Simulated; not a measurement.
# AlBO3: a line through an energy map, part 2 of 2

Aim: follow the energy of AlBO3 (R-3c, No. 167; 10 atoms in the cell) along one coordinate, c/a of the conventional cell, with the other held at volume per atom = 9.135 Å³.

DFT PBE, scalar-relativistic, plane waves, PAW.

## 8. Point (9.135 Å³, 3.090)

input.yaml

```yaml
crystal:
  lattice:
    - [2.3392706195, 1.3505785218, 4.8190007751]
    - [-2.3392706195, 1.3505785218, 4.8190007751]
    - [0.0, -2.7011570438, 4.8190007751]
  atoms:
    - { symbol: Al, position: [0.5, 0.5, 0.5] }
    - { symbol: Al, position: [0.0, 0.0, 0.0] }
    - { symbol: B, position: [0.75, 0.75, 0.75] }
    - { symbol: B, position: [0.25, 0.25, 0.25] }
    - { symbol: O, position: [0.4422870124, 0.0577129876, 0.75] }
    - { symbol: O, position: [0.75, 0.4422870124, 0.0577129876] }
    - { symbol: O, position: [0.0577129876, 0.75, 0.4422870124] }
    - { symbol: O, position: [0.5577129876, 0.9422870124, 0.25] }
    - { symbol: O, position: [0.25, 0.5577129876, 0.9422870124] }
    - { symbol: O, position: [0.9422870124, 0.25, 0.5577129876] }
basis:
  ecutwfc: 520.0
kpoints:
  mp_grid: { grid: [9, 9, 9] }
hamiltonian:
  xc: pbe
scf:
  occupations: { method: gaussian, width: 0.05 }
output:
  forces: true
  stress: true
  eigenvalues: true
  write_density: true
  write_potential: true
  elf: true
  volumetric_format: npy
```

On the command line:

```bash
$ dft run input.yaml --threads 2 --pin off --max-ram 4096MiB --backend cpu --events-out ev --progress --plain --runs-dir out
```

The log of the run (excerpt; [...] marks lines left out):

```text
[...]
SCF converged after 6 iterations
Free energy (F): -4802.737510 eV
[...]
E sigma→0 (E₀):  -4802.737510 eV
Fermi energy:    8.000610 eV
[...]
--- Forces (eV/Å), atoms counted from 1 ---
  atom   1  Al     0.00000000     0.00000000     0.00000000
  atom   2  Al    -0.00000000     0.00000000    -0.00000000
  atom   3  B      0.00000000     0.00000000     0.00000000
  atom   4  B     -0.00000000     0.00000000     0.00000000
  atom   5  O      1.23247633     0.00000000     0.00000000
  atom   6  O     -0.61623817     1.06735581     0.00000000
  atom   7  O     -0.61623817    -1.06735581    -0.00000000
  atom   8  O     -1.23247633     0.00000000     0.00000000
[...]
--- Stress (GPa, compression-positive) ---
      -26.657623       0.000000       0.000000
        0.000000     -26.657623      -0.000000
        0.000000      -0.000000     -13.365171
  P = ⅓ Tr σ = -22.2268 GPa (-222.268 kbar)
--- Band table (eV; the first three rows and the last of 85) ---
[...]
```

Wall time 10 s (2 threads of Arm Neoverse V2, shared host); peak memory 0.57 GiB.

The maps below are laid out on this run's own conventional cell (a, b, c = 4.679, 4.679, 14.457 Å).

Density in a lattice plane of the grid's cell (edges 4.68 and 14.46 Å, at 0.000 of the third edge), which holds Al and B and O.

Values in e/Å³, 12 rows by 6 columns:
```
0.11 0.66 7.31 1.03 0.08 0.13
0.07 0.08 0.15 0.13 0.16 0.09
0.24 0.43 0.08 0.42 7.22 2.01
0.07 0.08 0.15 0.13 0.16 0.09
0.11 0.66 7.31 1.03 0.08 0.13
0.05 0.13 0.14 0.09 0.14 0.13
0.11 0.13 0.08 1.03 7.31 0.66
0.07 0.09 0.16 0.13 0.15 0.08
0.24 2.01 7.22 0.42 0.08 0.43
0.07 0.09 0.16 0.13 0.15 0.08
0.11 0.13 0.08 1.03 7.31 0.66
0.05 0.13 0.14 0.09 0.14 0.13
```
Columns run along the first of these edges and rows up along the second, over one cell in 6 and 12 even steps from the bottom left corner. Atoms in the plane (fractional): Al at (1.00, 0.50), Al at (0.00, 0.00), B at (0.00, 0.75), B at (1.00, 0.25), O at (0.69, 0.75), O at (0.67, 0.08), O at (0.64, 0.42), O at (0.31, 0.25), O at (0.33, 0.92), O at (0.36, 0.58).

ELF in the same plane.

Ten even steps from '0' (0.00) to '9' (0.86):
```
07998001
05968000
00572000
22003986
03106759
22003986
00572000
05968000
07998001
00220220
01008997
00008695
00002750
26893002
09576013
26893002
00002750
00008695
01008997
00220220
```
Columns run along the first of these edges and rows up along the second, over one cell in 8 and 20 even steps from the bottom left corner. Atoms in the plane (fractional): Al at (1.00, 0.50), Al at (0.00, 0.00), B at (0.00, 0.75), B at (1.00, 0.25), O at (0.69, 0.75), O at (0.67, 0.08), O at (0.64, 0.42), O at (0.31, 0.25), O at (0.33, 0.92), O at (0.36, 0.58).

Both are smooth fields of the valence electrons: close to the nuclei they are not physical.

Maxima of ELF outside the ion cores: 0.87 on the O–B line, 0.7 Å from O; 0.87 on the O–Al line, 0.7 Å from O; 0.86 beside O, off the lines to its neighbours, 0.6 Å from O.

On the map this point reads 75 meV/atom.

## 9. The run at (9.135 Å³, 3.234)

input.yaml: that of step 8 with these lines changed.

```diff
@@ -2,5 +2,5 @@
   lattice:
-    - [2.3392706195, 1.3505785218, 4.8190007751]
-    - [-2.3392706195, 1.3505785218, 4.8190007751]
-    - [0.0, -2.7011570438, 4.8190007751]
+    - [2.3040622075, 1.3302509357, 4.9674045153]
+    - [-2.3040622075, 1.3302509357, 4.9674045153]
+    - [0.0, -2.6605018716, 4.9674045153]
   atoms:
@@ -28,5 +28 @@
   eigenvalues: true
-  write_density: true
-  write_potential: true
-  elf: true
-  volumetric_format: npy
```

On the command line:

```bash
$ dft run input.yaml --threads 2 --pin off --max-ram 4096MiB --backend cpu --events-out ev --progress --plain --runs-dir out
```

The log of the run (excerpt; [...] marks lines left out):

```text
Warning: RAYON_NUM_THREADS=2 ignored (pool sized by the plan → 2); use --threads N
[...]
[... 5 set-up lines as earlier in the session ...]
[...]
Crystal: 10 atoms, lattice volume = 91.350 Å³
Basis set: ecut = 520 eV, 2443 PW (Γ), exchange–correlation on 90×90×90 points (8 copies of the dense FFT grid, shifted against one another)
Bands: 34, of which v1, the nominal top of the filled ones, is band 24 counted from 1 (23 counted from 0)
[... 2 set-up lines as earlier in the session ...]
k-points: 85 of 729
[...]
SCF iter   6: F=-4802.841794 eV  HF=-4802.841794 eV  |F-HF|=2.88e-9  |Δ(HF+E_count)|=   8.94e-8  Δρ=2.99e-6  dr2=4.55e-9  ethr=2.08e-10  ⟨swp⟩=9.1  Hψ=11499  notcnv=0
[...]
SCF converged after 6 iterations
Free energy (F): -4802.841794 eV
[...]
E sigma→0 (E₀):  -4802.841794 eV
Fermi energy:    7.959820 eV
[...]
--- Forces (eV/Å), atoms counted from 1 ---
  atom   1  Al    -0.00000000     0.00000000     0.00000000
  atom   2  Al    -0.00000000     0.00000000    -0.00000000
  atom   3  B     -0.00000000     0.00000000     0.00000000
  atom   4  B      0.00000000     0.00000000     0.00000000
  atom   5  O      0.68201561     0.00000000     0.00000000
  atom   6  O     -0.34100780     0.59064284     0.00000000
  atom   7  O     -0.34100780    -0.59064284    -0.00000000
  atom   8  O     -0.68201561     0.00000000     0.00000000
[...]
--- Stress (GPa, compression-positive) ---
      -18.298540       0.000000       0.000000
        0.000000     -18.298540       0.000000
        0.000000       0.000000     -19.665350
  P = ⅓ Tr σ = -18.7541 GPa (-187.541 kbar)
--- Band table (eV; the first three rows and the last of 85) ---
[...]
```

It took 7.2 s on 2 threads of Arm Neoverse V2, shared host; peak memory 0.58 GiB.

That is 64 meV/atom from the zero.

## 10. Grid point (9.135 Å³, 3.384)

input.yaml: that of step 9 with these lines changed.

```diff
@@ -2,5 +2,5 @@
   lattice:
-    - [2.3040622075, 1.3302509357, 4.9674045153]
-    - [-2.3040622075, 1.3302509357, 4.9674045153]
-    - [0.0, -2.6605018716, 4.9674045153]
+    - [2.2693901583, 1.3102330187, 5.1203493678]
+    - [-2.2693901583, 1.3102330187, 5.1203493678]
+    - [0.0, -2.6204660376, 5.1203493677]
   atoms:
```

On the command line:

```bash
$ dft run input.yaml --threads 2 --pin off --max-ram 4096MiB --backend cpu --events-out ev --progress --plain --runs-dir out
```

The log of the run (excerpt; [...] marks lines left out):

```text
[...]
SCF converged after 6 iterations
Free energy (F): -4802.685572 eV
[...]
E sigma→0 (E₀):  -4802.685572 eV
Fermi energy:    7.895775 eV
[...]
--- Forces (eV/Å), atoms counted from 1 ---
  atom   1  Al     0.00000000     0.00000000    -0.00000000
  atom   2  Al     0.00000000     0.00000000     0.00000000
  atom   3  B      0.00000000     0.00000000     0.00000000
  atom   4  B     -0.00000000    -0.00000000    -0.00000000
  atom   5  O      0.04516228     0.00000000     0.00000000
  atom   6  O     -0.02258114     0.03911168     0.00000000
  atom   7  O     -0.02258114    -0.03911168    -0.00000000
  atom   8  O     -0.04516228    -0.00000000    -0.00000000
[...]
--- Stress (GPa, compression-positive) ---
       -9.184349      -0.000000      -0.000000
       -0.000000      -9.184349       0.000000
       -0.000000       0.000000     -26.025274
  P = ⅓ Tr σ = -14.7980 GPa (-147.980 kbar)
--- Band table (eV; the first three rows and the last of 85) ---
[...]
```

Wall time 7 s (2 threads of Arm Neoverse V2, shared host); peak memory 0.57 GiB.

On the map this point reads 80 meV/atom.

## 11. The run at (9.135 Å³, 3.542)

input.yaml: that of step 10 with these lines changed.

```diff
@@ -2,5 +2,5 @@
   lattice:
-    - [2.2693901583, 1.3102330187, 5.1203493678]
-    - [-2.2693901583, 1.3102330187, 5.1203493678]
-    - [0.0, -2.6204660376, 5.1203493677]
+    - [2.2352196684, 1.2905046772, 5.2780987104]
+    - [-2.2352196684, 1.2905046772, 5.2780987104]
+    - [0.0, -2.5810093546, 5.2780987104]
   atoms:
```

On the command line:

```bash
$ dft run input.yaml --threads 2 --pin off --max-ram 4096MiB --backend cpu --events-out ev --progress --plain --runs-dir out
```

The log of the run (excerpt; [...] marks lines left out):

```text
Warning: RAYON_NUM_THREADS=2 ignored (pool sized by the plan → 2); use --threads N
[...]
[... 5 set-up lines as earlier in the session ...]
[...]
Crystal: 10 atoms, lattice volume = 91.350 Å³
Basis set: ecut = 520 eV, 2413 PW (Γ), exchange–correlation on 90×90×90 points (8 copies of the dense FFT grid, shifted against one another)
Bands: 34, of which v1, the nominal top of the filled ones, is band 24 counted from 1 (23 counted from 0)
[... 2 set-up lines as earlier in the session ...]
k-points: 85 of 729
[...]
SCF iter   6: F=-4802.254237 eV  HF=-4802.254237 eV  |F-HF|=3.90e-9  |Δ(HF+E_count)|=   6.93e-8  Δρ=2.60e-6  dr2=3.85e-9  ethr=2.08e-10  ⟨swp⟩=9.6  Hψ=11736  notcnv=0
[...]
SCF converged after 6 iterations
Free energy (F): -4802.254237 eV
[...]
E sigma→0 (E₀):  -4802.254237 eV
Fermi energy:    7.809206 eV
[...]
--- Forces (eV/Å), atoms counted from 1 ---
  atom   1  Al    -0.00000000    -0.00000000     0.00000000
  atom   2  Al     0.00000000     0.00000000     0.00000000
  atom   3  B      0.00000000    -0.00000000     0.00000000
  atom   4  B     -0.00000000    -0.00000000     0.00000000
  atom   5  O     -0.68308272    -0.00000000     0.00000000
  atom   6  O      0.34154136    -0.59156699    -0.00000000
  atom   7  O      0.34154136     0.59156699     0.00000000
  atom   8  O      0.68308272    -0.00000000     0.00000000
[...]
--- Stress (GPa, compression-positive) ---
        0.717712       0.000000       0.000000
        0.000000       0.717712       0.000000
        0.000000       0.000000     -32.448121
  P = ⅓ Tr σ = -10.3376 GPa (-103.376 kbar)
--- Band table (eV; the first three rows and the last of 85) ---
[...]
```

It took 7 s on 2 threads of Arm Neoverse V2, shared host; peak memory 0.57 GiB.

Energy on the map's scale: 123 meV/atom.

## 12. Grid point (9.135 Å³, 3.707)

input.yaml: that of step 11 with these lines changed.

```diff
@@ -2,5 +2,5 @@
   lattice:
-    - [2.2352196684, 1.2905046772, 5.2780987104]
-    - [-2.2352196684, 1.2905046772, 5.2780987104]
-    - [0.0, -2.5810093546, 5.2780987104]
+    - [2.2015911856, 1.2710892636, 5.4405721378]
+    - [-2.2015911856, 1.2710892636, 5.4405721378]
+    - [0.0, -2.5421785273, 5.4405721378]
   atoms:
```

On the command line:

```bash
$ dft run input.yaml --threads 2 --pin off --max-ram 4096MiB --backend cpu --events-out ev --progress --plain --runs-dir out
```

The log of the run (excerpt; [...] marks lines left out):

```text
[...]
SCF converged after 6 iterations
Free energy (F): -4801.533647 eV
[...]
E sigma→0 (E₀):  -4801.533647 eV
Fermi energy:    7.717932 eV
[...]
--- Forces (eV/Å), atoms counted from 1 ---
  atom   1  Al     0.00000000    -0.00000000     0.00000000
  atom   2  Al     0.00000000     0.00000000     0.00000000
  atom   3  B      0.00000000     0.00000000     0.00000000
  atom   4  B     -0.00000000     0.00000000     0.00000000
  atom   5  O     -1.50632179     0.00000000     0.00000000
  atom   6  O      0.75316089    -1.30451294    -0.00000000
  atom   7  O      0.75316089     1.30451294     0.00000000
  atom   8  O      1.50632179    -0.00000000     0.00000000
[...]
--- Stress (GPa, compression-positive) ---
       11.428698       0.000000       0.000000
        0.000000      11.428698       0.000000
        0.000000       0.000000     -38.926032
  P = ⅓ Tr σ = -5.3562 GPa (-53.562 kbar)
--- Band table (eV; the first three rows and the last of 85) ---
[...]
```

It took 8 s on 2 threads of Arm Neoverse V2, shared host; peak memory 0.58 GiB.

That is 195 meV/atom from the zero.

## 13. What came out

What follows sums up all 2 parts.

| c/a of the conventional cell | step | energy (meV/atom) | slope (meV/atom per unit) | pressure (GPa) | band gap on the k-mesh (eV) | largest force on an atom (eV/Å) |
| --- | --- | --- | --- | --- | --- | --- |
| 2.576 | – | 348 | −935 | −31.5 | 3.75 | 2.65 |
| 2.696 | 3 | 248 | −737 | −29.9 | 4.19 | 2.41 |
| 2.821 | 4 | 168 | −541 | −27.8 | 4.49 | 2.09 |
| 2.953 | 7 | 110 | −349 | −25.2 | 4.69 | 1.70 |
| 3.090 | 8 | 75 | −164 | −22.2 | 4.79 | 1.23 |
| 3.234 | 9 | 64 | 16 | −18.8 | 4.77 | 0.68 |
| 3.384 | 10 | 80 | 189 | −14.8 | 4.63 | 0.04 |
| 3.542 | 11 | 123 | 356 | −10.3 | 4.36 | 0.68 |
| 3.707 | 12 | 195 | 516 | −5.4 | 3.94 | 1.51 |

Energies count from the relaxed crystal. Rows without a step come from runs not printed here or follow by symmetry. Slopes come from the forces (and the stress, where the cell changes), not from differences of energies.

```
                                                                                               run                                      outcome
step 5, run with ecutrho_ratio 12, accuracy low, total_charge 1, ecutwfc left out (against step 4)  converged, 7 SCF cycles; not a sound result
```

In words: Along the line the energy is lowest at 3.234, 64 meV/atom from the zero. Energies and slopes round the minimum, fitted together, put the minimum at 3.2203, with a curvature of about 1200 meV/atom per (unit)². The highest point computed, at 2.576, lies 284 meV/atom above the lowest. This is one cut through a surface in two coordinates; the map's lowest point lies off it. A rigid map gives upper bounds: relaxing the other coordinates can only lower a point.

These are semilocal Kohn-Sham gaps, which aren't the measured quantity. Such gaps usually fall short of the measured ones.
